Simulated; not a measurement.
# Cs3LaF2: one candidate of a structure search

Aim: relax a trial structure of Cs3LaF2 and see where it ends.

Program: an electronic-structure code. Level of theory: DFT PBE, scalar-relativistic, plane waves, PAW. These are calculated values, not measurements.

## 1. The structure to begin with

It takes space group P6mm (No. 183, hexagonal). Conventional cell: a = 6.856 Å, b = 6.856 Å, c = 4.815 Å, α = 90.00°, β = 90.00°, γ = 120.00°. Cs (site symmetry 2mm) is surrounded by 4 F at 3.10 to 3.13 Å and 4 Cs at 3.43 Å. La (site symmetry 6mm) is surrounded by 6 F at 3.97 Å and 12 Cs at 4.00 to 4.39 Å. F (site symmetry 3m) has 6 Cs at 3.10 to 3.13 Å and 3 La at 3.97 Å in its first shell of neighbours.

Structure file:

```
CELL_PARAMETERS angstrom
6.85590 0.00000 0.00000
-3.42795 5.93738 0.00000
0.00000 0.00000 4.81537
ATOMIC_POSITIONS crystal
Cs 0.50000 0.50000 0.45952
Cs 0.50000 0.00000 0.45952
Cs 0.00000 0.50000 0.45952
La 0.00000 0.00000 0.88881
F 0.66667 0.33333 0.96314
F 0.33333 0.66667 0.96314
```

Recipe of the guess: species swapped into a database cell of ErCo3Ge2 (P6mm, No. 183), with La on the Er sites, Cs on the Co sites and F on the Ge sites. Lengths come from tabulated atomic sizes and are only a guess.

## 2. The guess as it stands, on a coarse mesh

input.yaml

```yaml
crystal:
  lattice:
    - [6.85589633, 0.0, 0.0]
    - [-3.42794816, 5.93738038, 0.0]
    - [0.0, 0.0, 4.81537283]
  atoms:
    - { symbol: Cs, position: [0.5, 0.5, 0.45951599] }
    - { symbol: Cs, position: [0.5, 0.0, 0.45951599] }
    - { symbol: Cs, position: [0.0, 0.5, 0.45951599] }
    - { symbol: La, position: [0.0, 0.0, 0.88881302] }
    - { symbol: F, position: [0.66666667, 0.33333333, 0.96313798] }
    - { symbol: F, position: [0.33333333, 0.66666667, 0.96313798] }
basis:
  ecutwfc: 420
kpoints:
  mp_grid: { grid: [3, 3, 4] }
hamiltonian:
  xc: pbe
scf:
  occupations: { method: gaussian, width: 0.1 }
  lower_state_search: "off"
output:
  forces: true
  stress: true
  eigenvalues: true
```

Run with:

```bash
> dft run input.yaml --threads 1 --pin off --max-ram 2560MiB --backend cpu --events-out ev --progress --plain --runs-dir out
```

The log of the run (excerpt; [...] marks lines left out):

```text
Warning: RAYON_NUM_THREADS=1 ignored (pool sized by the plan → 1); use --threads N
[...]
Pseudopotentials: kind: paw
Pseudopotential: Cs, paw, valence charge 9, recommended cutoff 420 eV (normal), Cs.paw
Pseudopotential: La, paw, valence charge 11, recommended cutoff 420 eV (normal), La.paw
Pseudopotential: F, paw, valence charge 7, recommended cutoff 420 eV (normal), F.paw
Functional definition: PBE
[...]
Crystal: 6 atoms, lattice volume = 196.015 Å³
Basis set: ecut = 420 eV, 3821 PW (Γ), exchange–correlation on 96×96×72 points (8 copies of the dense FFT grid, shifted against one another)
Bands: 32, of which v1, the nominal top of the filled ones, is band 26 counted from 1 (25 counted from 0)
Symmetry: 12 space group operations
Space group: P6mm (ITA 183), of the structure as read, at distance tolerance 5.8e-5 Å
k-points: 9 of 36 (time reversal used)
[...]
SCF iter   1: F=—  HF=-24879.323521 eV  |F-HF|=—  |Δ(HF+E_count)|=         —  Δρ=7.81e-3  dr2=3.64e-1  ethr=1.77e-3  ⟨swp⟩=7.8  Hψ=1449  notcnv=0
[...]
SCF iter  11: F=-24879.237904 eV  HF=-24879.237904 eV  |F-HF|=2.65e-8  |Δ(HF+E_count)|=   8.46e-8  Δρ=3.92e-6  dr2=3.86e-8  ethr=1.92e-10  ⟨swp⟩=7.0  Hψ=1636  notcnv=0
[...]
SCF converged after 11 iterations
Free energy (F): -24879.237904 eV
[...]
E sigma→0 (E₀):  -24879.221848 eV
Entropy (-TS):   -0.032112 eV (-5.352 meV/atom)
Fermi energy:    8.331758 eV
[...]
--- Forces (eV/Å), atoms counted from 1 ---
  atom   1  Cs     0.00000000    -0.00000000    -0.05596585
  atom   2  Cs     0.00000000     0.00000000    -0.05596585
  atom   3  Cs     0.00000000     0.00000000    -0.05596585
  atom   4  La     0.00000000     0.00000000     0.29926558
  atom   5  F      0.00000000    -0.00000000    -0.06568562
  atom   6  F      0.00000000     0.00000000    -0.06568562
[...]
--- Stress (GPa, compression-positive) ---
        5.712847      -0.000000       0.000000
       -0.000000       5.712847      -0.000000
        0.000000       0.000000      -5.276511
  P = ⅓ Tr σ = 2.0497 GPa (20.497 kbar)
--- Band table (eV; the first three rows and the last of 9) ---
[...]
```

Wall time 6.2 s (1 thread of Intel Xeon Platinum 8223CL at 3.00GHz (Skylake/Cascade Lake), shared host); peak memory 0.46 GiB.

From the probe: pressure 2.0 GPa, largest force 0.30 eV/Å, gap on this mesh none (metal). The relaxation goes to the converged mesh at once.

## 3. Full relaxation

input.yaml: that of step 2 with these lines changed.

```diff
@@ -15,3 +15,3 @@
 kpoints:
-  mp_grid: { grid: [3, 3, 4] }
+  mp_grid: { grid: [6, 6, 8] }
 hamiltonian:
@@ -20,3 +20,2 @@
   occupations: { method: gaussian, width: 0.1 }
-  lower_state_search: "off"
 output:
@@ -25 +24,10 @@
   eigenvalues: true
+  write_density: true
+  write_potential: true
+  elf: true
+  volumetric_format: npy
+relax:
+  adjacent_minimum: "off"
+  f_tol: 0.01
+  max_steps: 80
+  cell: { stress_tol: 0.05 }
```

Run with:

```bash
> dft run input.yaml --threads 1 --pin off --max-ram 2560MiB --backend cpu --events-out ev --progress --plain --runs-dir out
```

The log of the run:

```text
Warning: RAYON_NUM_THREADS=1 ignored (pool sized by the plan → 1); use --threads N
Engine: dft, x86_64-unknown-linux-gnu
[... 5 set-up lines as earlier in the session ...]
  parameter kappa = 0.804
  parameter beta = 0.06672455060314922
  exchange = pbe_x(kappa = kappa, mu = beta*pi^2/3)
  correlation = pbe_c(beta = beta)
Crystal: 6 atoms, lattice volume = 196.015 Å³
Basis set: ecut = 420 eV, 3821 PW (Γ), exchange–correlation on 96×96×72 points (8 copies of the dense FFT grid, shifted against one another)
Bands: 32, of which v1, the nominal top of the filled ones, is band 26 counted from 1 (25 counted from 0)
[... 2 set-up lines as earlier in the session ...]
k-points: 35 of 288 (time reversal used)
Non-local potential: Cs, projectors of the file, l = 0: 3, l = 1: 2, l = 2: 2, l = 3: 2
Non-local potential: La, projectors of the file, l = 0: 3, l = 1: 2, l = 2: 2, l = 3: 3
Non-local potential: F, projectors of the file, l = 0: 2, l = 1: 2, l = 2: 1
PAW form: soft (Blöchl's): semilocal exchange-correlation on the pseudo side does not see the compensation charge
PAW one-centre angular grid: Cs, 194 points (default); XC on 64 Gauss nodes
PAW one-centre angular grid: La, 590 points (default); XC on 64 Gauss nodes
PAW one-centre angular grid: F, 110 points (default); XC on 64 Gauss nodes
Initial density: superposition of atomic densities (neutral atoms: chi_scale 0, normalization atom), corrected by the library's trained network
Initial wavefunctions: pseudopotential atomic-orbital guess
Functional: x = pbe(κ = 0.804, μ = 0.2195149727645171), c = pbe(β = 0.06672455060314922)
SCF iter   1: F=—  HF=-24879.302160 eV  |F-HF|=—  |Δ(HF+E_count)|=         —  Δρ=7.89e-3  dr2=3.80e-1  ethr=1.77e-3  ⟨swp⟩=7.2  Hψ=5496  notcnv=0
preconditioner: auto → Kerker (q_TF=auto, 2.187 Å⁻¹)  [metal: Δε(μ)=0.006 eV  Ē_g=7.978 eV  σ=0.100 eV  W_gap=0.04  n_scr=32 (ndim 8)  ℏωp=15.5 eV  f_vac=0.000  D(μ)=9.85/eV (n_scr^D=82)]
SCF iter   2: F=—  HF=-24879.246007 eV  |F-HF|=—  |Δ(HF+E_count)|=   5.62e-2  Δρ=3.88e-3  dr2=1.22e-1  ethr=7.30e-4  ⟨swp⟩=3.0  Hψ=1761  notcnv=0
SCF iter   3: F=—  HF=-24879.224443 eV  |F-HF|=—  |Δ(HF+E_count)|=   2.16e-2  Δρ=2.54e-3  dr2=3.76e-2  ethr=2.34e-4  ⟨swp⟩=3.1  Hψ=1740  notcnv=0
SCF iter   4: F=—  HF=-24879.215580 eV  |F-HF|=—  |Δ(HF+E_count)|=   8.86e-3  Δρ=2.49e-3  dr2=1.25e-2  ethr=7.24e-5  ⟨swp⟩=3.6  Hψ=2485  notcnv=0
SCF iter   5: F=—  HF=-24879.213341 eV  |F-HF|=—  |Δ(HF+E_count)|=   2.24e-3  Δρ=7.92e-4  dr2=2.22e-3  ethr=2.41e-5  ⟨swp⟩=2.2  Hψ=2348  notcnv=0
SCF iter   6: F=—  HF=-24879.213456 eV  |F-HF|=—  |Δ(HF+E_count)|=   1.16e-4  Δρ=1.03e-3  dr2=2.46e-3  ethr=4.27e-6  ⟨swp⟩=3.1  Hψ=2325  notcnv=0
SCF iter   7: F=—  HF=-24879.213156 eV  |F-HF|=—  |Δ(HF+E_count)|=   3.00e-4  Δρ=1.30e-4  dr2=6.39e-5  ethr=4.27e-6  ⟨swp⟩=2.3  Hψ=1595  notcnv=0
SCF iter   8: F=—  HF=-24879.213146 eV  |F-HF|=—  |Δ(HF+E_count)|=   9.96e-6  Δρ=5.60e-5  dr2=1.17e-5  ethr=1.23e-7  ⟨swp⟩=2.1  Hψ=2113  notcnv=0
SCF iter   9: F=—  HF=-24879.213146 eV  |F-HF|=—  |Δ(HF+E_count)|=   1.48e-7  Δρ=2.56e-5  dr2=2.25e-6  ethr=2.24e-8  ⟨swp⟩=2.0  Hψ=1350  notcnv=0
SCF iter  10: F=—  HF=-24879.213146 eV  |F-HF|=—  |Δ(HF+E_count)|=   2.33e-7  Δρ=6.97e-6  dr2=1.57e-7  ethr=4.32e-9  ⟨swp⟩=2.1  Hψ=1772  notcnv=0
SCF iter  11: F=-24879.213146 eV  HF=-24879.213146 eV  |F-HF|=1.59e-9  |Δ(HF+E_count)|=   1.62e-8  Δρ=2.02e-6  dr2=1.18e-8  ethr=1.92e-10  ⟨swp⟩=14.2  Hψ=9409  notcnv=0
SCF 1 converged in 11 iterations: F = -24879.213146 eV  dr2 = 1.18e-8
  Residual-converged pass: ⟨swp⟩=1.0  Hψ=1261  notcnv=0  max |occ|·‖R‖ = 7.1e-9 eV (tolerance 1.0e-8 eV)  dr2=1.18e-8  dr2_onsite=1.09e-9  max |Δocc| = 2.8e-10
relax step   1: F+E_penalty+E_count = -24879.21314567 eV  Δ(F+E_penalty+E_count) = +0.000e0 eV  max|allowed force component| = 3.245e-1 eV/Å  Δτ_max = 0.0000 Å  P = +2.067 GPa  Ω = 196.015 Å³  (11 SCF iters, dr2 threshold 1.00e-7 eV, accepted)
[... from here on, the SCF cycles and remarks between the steps are left out ...]
relax step   2: F+E_penalty+E_count = -24880.03297325 eV  Δ(F+E_penalty+E_count) = -8.198e-1 eV  max|allowed force component| = 2.134e-1 eV/Å  Δτ_max = 0.0577 Å  P = +1.400 GPa  Ω = 202.806 Å³  energy of the carried Pulay correction = -5.172e-3 eV  (8 SCF iters, dr2 threshold 6.00e-7 eV, accepted)
relax step   3: F+E_penalty+E_count = -24880.62289615 eV  Δ(F+E_penalty+E_count) = -5.899e-1 eV  max|allowed force component| = 1.407e-1 eV/Å  Δτ_max = 0.0382 Å  P = +0.974 GPa  Ω = 206.378 Å³  energy of the carried Pulay correction = -7.823e-3 eV  (9 SCF iters, dr2 threshold 6.00e-7 eV, accepted)
relax step   4: F+E_penalty+E_count = -24881.01235865 eV  Δ(F+E_penalty+E_count) = -3.895e-1 eV  max|allowed force component| = 8.904e-2 eV/Å  Δτ_max = 0.0301 Å  P = +0.627 GPa  Ω = 207.740 Å³  energy of the carried Pulay correction = -8.821e-3 eV  (8 SCF iters, dr2 threshold 6.00e-7 eV, accepted)
relax step   5: F+E_penalty+E_count = -24881.20848039 eV  Δ(F+E_penalty+E_count) = -1.961e-1 eV  max|allowed force component| = 4.234e-2 eV/Å  Δτ_max = 0.0306 Å  P = +0.296 GPa  Ω = 207.521 Å³  energy of the carried Pulay correction = -8.661e-3 eV  (8 SCF iters, dr2 threshold 6.00e-7 eV, accepted)
relax step   6: F+E_penalty+E_count = -24881.22372287 eV  Δ(F+E_penalty+E_count) = -1.524e-2 eV  max|allowed force component| = 2.327e-2 eV/Å  Δτ_max = 0.0298 Å  P = -0.006 GPa  Ω = 208.364 Å³  energy of the carried Pulay correction = -9.276e-3 eV  (7 SCF iters, dr2 threshold 6.00e-7 eV, accepted)
relax step   7: F+E_penalty+E_count = -24881.22438271 eV  Δ(F+E_penalty+E_count) = -6.598e-4 eV  max|allowed force component| = 2.051e-2 eV/Å  Δτ_max = 0.0191 Å  P = -0.005 GPa  Ω = 208.602 Å³  energy of the carried Pulay correction = -9.450e-3 eV  (8 SCF iters, dr2 threshold 3.65e-8 eV, accepted)
relax step   8: F+E_penalty+E_count = -24881.22519251 eV  Δ(F+E_penalty+E_count) = -8.098e-4 eV  max|allowed force component| = 6.906e-3 eV/Å  Δτ_max = 0.0556 Å  P = +0.016 GPa  Ω = 208.493 Å³  energy of the carried Pulay correction = -9.370e-3 eV  (8 SCF iters, dr2 threshold 2.63e-8 eV, accepted)
relax step   9: F+E_penalty+E_count = -24881.22498410 eV  Δ(F+E_penalty+E_count) = +2.084e-4 eV  max|allowed force component| = 7.009e-4 eV/Å  Δτ_max = 0.0311 Å  P = -0.034 GPa  Ω = 208.879 Å³  energy of the carried Pulay correction = -9.651e-3 eV  (11 SCF iters, accepted)
relax step  10: F+E_penalty+E_count = -24881.49216429 eV  Δ(F+E_penalty+E_count) = -2.672e-1 eV  max|allowed force component| = 7.030e-4 eV/Å  Δτ_max = 0.0000 Å  P = +1.455 GPa  Ω = 208.879 Å³  stress off target by 2.14e0 GPa  SCF on the basis re-selected at this cell (its energy is not comparable with the rows above)  (10 SCF iters)
relax step  11: F+E_penalty+E_count = -24881.60881263 eV  Δ(F+E_penalty+E_count) = -1.166e-1 eV  max|allowed force component| = 2.246e-2 eV/Å  Δτ_max = 0.1235 Å  P = +0.540 GPa  Ω = 220.511 Å³  energy of the carried Pulay correction = -1.074e-2 eV  (9 SCF iters, dr2 threshold 6.00e-7 eV, accepted)
relax step  12: F+E_penalty+E_count = -24881.59604744 eV  Δ(F+E_penalty+E_count) = +1.277e-2 eV  max|allowed force component| = 1.274e-2 eV/Å  Δτ_max = 0.0001 Å  P = -0.504 GPa  Ω = 236.007 Å³  energy of the carried Pulay correction = -3.375e-2 eV  (9 SCF iters, dr2 threshold 6.00e-7 eV, accepted)
relax step  13: F+E_penalty+E_count = -24881.62657722 eV  Δ(F+E_penalty+E_count) = -3.053e-2 eV  max|allowed force component| = 6.212e-3 eV/Å  Δτ_max = 0.0740 Å  P = +0.034 GPa  Ω = 228.323 Å³  energy of the carried Pulay correction = -2.129e-2 eV  (9 SCF iters, dr2 threshold 6.00e-7 eV, accepted)
relax step  14: F+E_penalty+E_count = -24881.62609197 eV  Δ(F+E_penalty+E_count) = +4.853e-4 eV  max|allowed force component| = 2.895e-3 eV/Å  Δτ_max = 0.0252 Å  P = +0.007 GPa  Ω = 228.734 Å³  energy of the carried Pulay correction = -2.194e-2 eV  (11 SCF iters, accepted)
relax step  15: F+E_penalty+E_count = -24881.62588856 eV  Δ(F+E_penalty+E_count) = +2.034e-4 eV  max|allowed force component| = 2.621e-4 eV/Å  Δτ_max = 0.0195 Å  P = -0.003 GPa  Ω = 228.882 Å³  energy of the carried Pulay correction = -2.217e-2 eV  (11 SCF iters, accepted)
relax step  16: F+E_penalty+E_count = -24881.66082661 eV  Δ(F+E_penalty+E_count) = -3.494e-2 eV  max|allowed force component| = 2.636e-4 eV/Å  Δτ_max = 0.0000 Å  P = +0.108 GPa  Ω = 228.882 Å³  stress off target by 1.96e-1 GPa  SCF on the basis re-selected at this cell (its energy is not comparable with the rows above)  (9 SCF iters)
relax step  17: F+E_penalty+E_count = -24881.66173894 eV  Δ(F+E_penalty+E_count) = -9.123e-4 eV  max|allowed force component| = 2.393e-4 eV/Å  Δτ_max = 0.0041 Å  P = +0.030 GPa  Ω = 230.514 Å³  energy of the carried Pulay correction = -1.122e-3 eV  (8 SCF iters, dr2 threshold 9.64e-8 eV, accepted)
relax step  18: F+E_penalty+E_count = -24881.66304534 eV  Δ(F+E_penalty+E_count) = -1.306e-3 eV  max|allowed force component| = 2.569e-4 eV/Å  Δτ_max = 0.0000 Å  P = +0.033 GPa  Ω = 230.514 Å³  stress off target by 4.91e-2 GPa  SCF on the basis re-selected at this cell (its energy is not comparable with the rows above)  (7 SCF iters)
basis re-selected at this cell: Δ(F+E_penalty+E_count) = -1.306e-3 eV, ΔP = +0.003 GPa vs the last step (what re-selecting the basis moved, of the pressure what is left beyond the Pulay correction that the steps carried, after the strain that the cell walked since its last selection, with what the two solves' SCF thresholds leave and, on support functions, any second-order correction that the steps lacked; it is no measure of the basis error at this ecutwfc). The dense FFT grid was sized anew with the basis: this SCF ran on 60×60×25 points, the steps before it on 60×60×27, so part of this shift can come from that change (see relax.cell in the input reference). This SCF's stress stands 4.91e-2 GPa from its target on what of the cell is left free (relax.cell.stress_tol is 5.00e-2 GPa) and its largest allowed force component is 2.57e-4 eV/Å (relax.f_tol is 1.00e-2 eV/Å): within both
SCF converged after 7 iterations
Free energy (F): -24881.663045 eV
Harris-Foulkes:  -24881.663045 eV  (|F-HF|=1.46e-11)
Internal energy: -24881.611760 eV  (E = F + TS)
E sigma→0 (E₀):  -24881.637403 eV
Entropy (-TS):   -0.051286 eV (-8.548 meV/atom)
Fermi energy:    6.348864 eV
--- Per-component energies (eV) ---
  E_band       = -295.016928
  E_kinetic    = 1031.384564
  E_local      = -2775.790026  (includes V_loc(G=0)·N_el)
  E_nonlocal   = 332.006400
  E_hartree    = 1052.565578
  E_xc         = -821.924164
  E_vxc        = -731.423975  (∫ρ·V_xc dr)
  E_paw        = -21016.312138  (= ΣΔE_a)
  E_vpaw       = -256.329288  (= ΣTr[D̂ρ^β])
  E_aug_tail   = 0.004100  (compensation charges beyond the density's cutoff)
  E_ewald      = -2683.546072
  E_smearing   = -0.051286  (= −TS)
  E_closure    = -0.000000  (closes the sum)
  Σ components = -24881.663045   (vs F -24881.663045, Δ=0.00e0)
--- Forces (eV/Å), atoms counted from 1 ---
  atom   1  Cs     0.00000000     0.00000000     0.00000132
  atom   2  Cs     0.00000000     0.00000000     0.00000132
  atom   3  Cs     0.00000000     0.00000000     0.00000132
  atom   4  La     0.00000000     0.00000000    -0.00025648
  atom   5  F     -0.00000000     0.00000000     0.00012758
  atom   6  F     -0.00000000    -0.00000000     0.00012758
  max |Σ_I F_I| component: 2.65e-6 eV/Å
--- Stress (GPa, compression-positive) ---
        0.049110      -0.000000       0.000000
       -0.000000       0.049110       0.000000
       -0.000000       0.000000       0.002085
  P = ⅓ Tr σ = 0.0334 GPa (0.334 kbar)
--- Band table (eV; the first three rows and the last of 35) ---
  k-point 0: bands = ["-27.5405", "-16.8228", "-16.4091", "-16.4091", "-16.3487", "-15.9639", "-11.2963", "-11.2963", "-10.5724", "-3.6444", "-3.6444", "-3.4515", "-3.1448", "-2.9357", "-2.9357", "-2.5706", "-2.4197", "-2.4197", "1.8517", "1.8517", "2.0874", "2.3375", "2.3375", "2.3418", "4.2737", "6.1189", "6.2390", "6.2390", "6.9299", "6.9410", "6.9883", "6.9883"]
[... 3 lines left out ...]
--- Relaxed structure (15 steps of the walk, 15 accepted, 3 SCFs on fresh bases) ---
  F+E_penalty+E_count = -24881.66304534 eV   max|allowed force component| = 2.569e-4 eV/Å   (the final SCF, on the basis selected at the relaxed cell)
  cell:  # Å, volume = 230.5141 Å³
    - [8.450627198886325, -3.5582304467263407e-9, 1.5153645506188292e-33]
    - [-4.225313596361644, 7.318457833926405, 2.3427308933388944e-33]
    - [1.0643459214118542e-33, 2.514517239335506e-33, 3.7272543804645877]
  atoms:
    - { symbol: Cs, position: [0.5, 0.5, 0.44885969889069516] }
    - { symbol: Cs, position: [0.5, -5.169878843878599e-26, 0.44885969889069516] }
    - { symbol: Cs, position: [-2.7755575615628914e-17, 0.5, 0.44885969889069516] }
    - { symbol: La, position: [-1.9597412103234936e-35, -2.353961799521969e-35, 0.9493887812805099] }
    - { symbol: F, position: [0.6666666666666667, 0.33333333333333337, 0.9488345360237019] }
    - { symbol: F, position: [0.3333333333333333, 0.6666666666666667, 0.9488345360237019] }
```

It took 7.2 min on 1 thread of Intel Xeon Platinum 8223CL at 3.00GHz (Skylake/Cascade Lake), shared host; peak memory 0.69 GiB.

Relaxation path:

| step | E - E(step 1) (eV/cell) | largest force component (eV/Å) | pressure (GPa) | volume (Å³) |
| --- | --- | --- | --- | --- |
| 1 | 0.0000 | 0.3245 | 2.07 | 196.01 |
| 2 | -0.8198 | 0.2134 | 1.40 | 202.81 |
| 3 | -1.4098 | 0.1407 | 0.97 | 206.38 |
| 4 | -1.7992 | 0.0890 | 0.63 | 207.74 |
| 5 | -1.9953 | 0.0423 | 0.30 | 207.52 |
| 6 | -2.0106 | 0.0233 | -0.01 | 208.36 |
| 7 | -2.0112 | 0.0205 | 0.00 | 208.60 |
| 8 | -2.0120 | 0.0069 | 0.02 | 208.49 |
| 9 | -2.0118 | 0.0007 | -0.03 | 208.88 |
| 10 | -2.2790 | 0.0007 | 1.45 | 208.88 |
| 11 | -2.3957 | 0.0225 | 0.54 | 220.51 |
| 12 | -2.3829 | 0.0127 | -0.50 | 236.01 |
| 13 | -2.4134 | 0.0062 | 0.03 | 228.32 |
| 14 | -2.4129 | 0.0029 | 0.01 | 228.73 |
| 15 | -2.4127 | 0.0003 | 0.00 | 228.88 |
| 16 | -2.4477 | 0.0003 | 0.11 | 228.88 |
| 17 | -2.4486 | 0.0002 | 0.03 | 230.51 |
| 18 | -2.4499 | 0.0003 | 0.03 | 230.51 |

Step 1 is the start. Steps 10, 16, 18 each repeat the geometry before them on a plane-wave basis chosen anew, so the energy can jump there without any move. The walk judges its steps with a correction for the finite basis (Pulay term) that this column leaves out, so accepted steps can climb here and lower ones be refused.

|  | before | after | change |
| --- | --- | --- | --- |
| a (Å) | 6.856 | 8.451 | +23.3 % |
| b (Å) | 6.856 | 8.451 | +23.3 % |
| c (Å) | 4.815 | 3.727 | -22.6 % |
| volume (Å³/atom) | 32.67 | 38.42 | +17.6 % |
| shortest distance (Å) | 3.103 | 3.070 | -1.1 % |
| space group (0.01 Å) | P6mm | P6/mmm | changed |

Forces and stress were held to the start's 12 operations: a distortion of lower symmetry was not tested.

Density in a lattice plane of the grid's cell (edges 8.45 and 8.45 Å, at 0.949 of the third edge), which holds La and F.

Values in e/Å³, 12 rows by 12 columns:
```
 1.51  0.34  0.04  0.02  0.02  0.04  0.04  0.02  0.02  0.04  0.31  1.52
 0.14  0.04  0.02  0.02  0.05  0.11  0.05  0.02  0.02  0.04  0.14  0.31
 0.03  0.02  0.02  0.10  1.23  1.13  0.10  0.02  0.02  0.03  0.04  0.04
 0.02  0.02  0.05  1.23 12.78  1.20  0.05  0.02  0.02  0.02  0.02  0.02
 0.03  0.04  0.11  1.13  1.20  0.11  0.04  0.03  0.02  0.02  0.02  0.02
 0.05  0.04  0.05  0.10  0.05  0.04  0.05  0.04  0.05  0.10  0.05  0.04
 0.03  0.02  0.02  0.02  0.02  0.03  0.04  0.11  1.20  1.13  0.11  0.04
 0.02  0.02  0.02  0.02  0.02  0.02  0.05  1.20 12.78  1.23  0.05  0.02
 0.03  0.04  0.04  0.03  0.02  0.02  0.10  1.13  1.23  0.10  0.02  0.02
 0.14  0.31  0.14  0.04  0.02  0.02  0.05  0.11  0.05  0.02  0.02  0.04
 1.51  1.52  0.31  0.04  0.02  0.02  0.04  0.04  0.02  0.02  0.04  0.34
 1.33  1.51  0.14  0.03  0.02  0.03  0.05  0.03  0.02  0.03  0.14  1.51
```
Columns run along the first of these edges and rows up along the second, over one cell in 12 and 12 even steps from the bottom left corner. Atoms in the plane (fractional): La at (1.00, 1.00), F at (0.67, 0.33), F at (0.33, 0.67).

ELF in the same plane.

Ten even steps from ' ' (0.01) to '@' (0.83):
```
==@@@@--                          ..    ++@@%%==
@@%%--    ..                      ..  ..++@@@@@@
==..    ..                        ..    --**####
    ..        ::==****==::        ..    ........
....        --##@@@@@@##--        ....          
          --%%@@%%%%@@##::          ..........  
        ..**@@%%**@@%%==                        
        ::##@@@@@@%%==                          
        ..**%%%%**::                            
          ::--::..              ..::--::        
                              ::**%%%%**..      
                            ==%%@@@@@@##::      
                          ==%%@@**%%@@**..      
    ..........          ::##@@%%%%@@%%--        
..          ....        --##@@@@@@##--        ..
  ........    ..        ::==****==::        ..  
==####**--    ..                        ..    ..
@@@@@@@@++..  ..                      ..    --%%
====%%@@++    ..                          --@@@@
  --@@%%::  ..                      ..  ::%%@@--
```
Columns run along the first of these edges and rows up along the second, over one cell in 24 and 20 even steps from the bottom left corner. Atoms in the plane (fractional): La at (1.00, 1.00), F at (0.67, 0.33), F at (0.33, 0.67).

Both are smooth fields of the valence electrons: close to the nuclei they are not physical.

The highest ELF values outside the cores: 0.82 in the shell around F, 0.6 Å from F; 0.59 between the atoms, 2.3 Å from La.

(Part 1 of 2 ends here.)
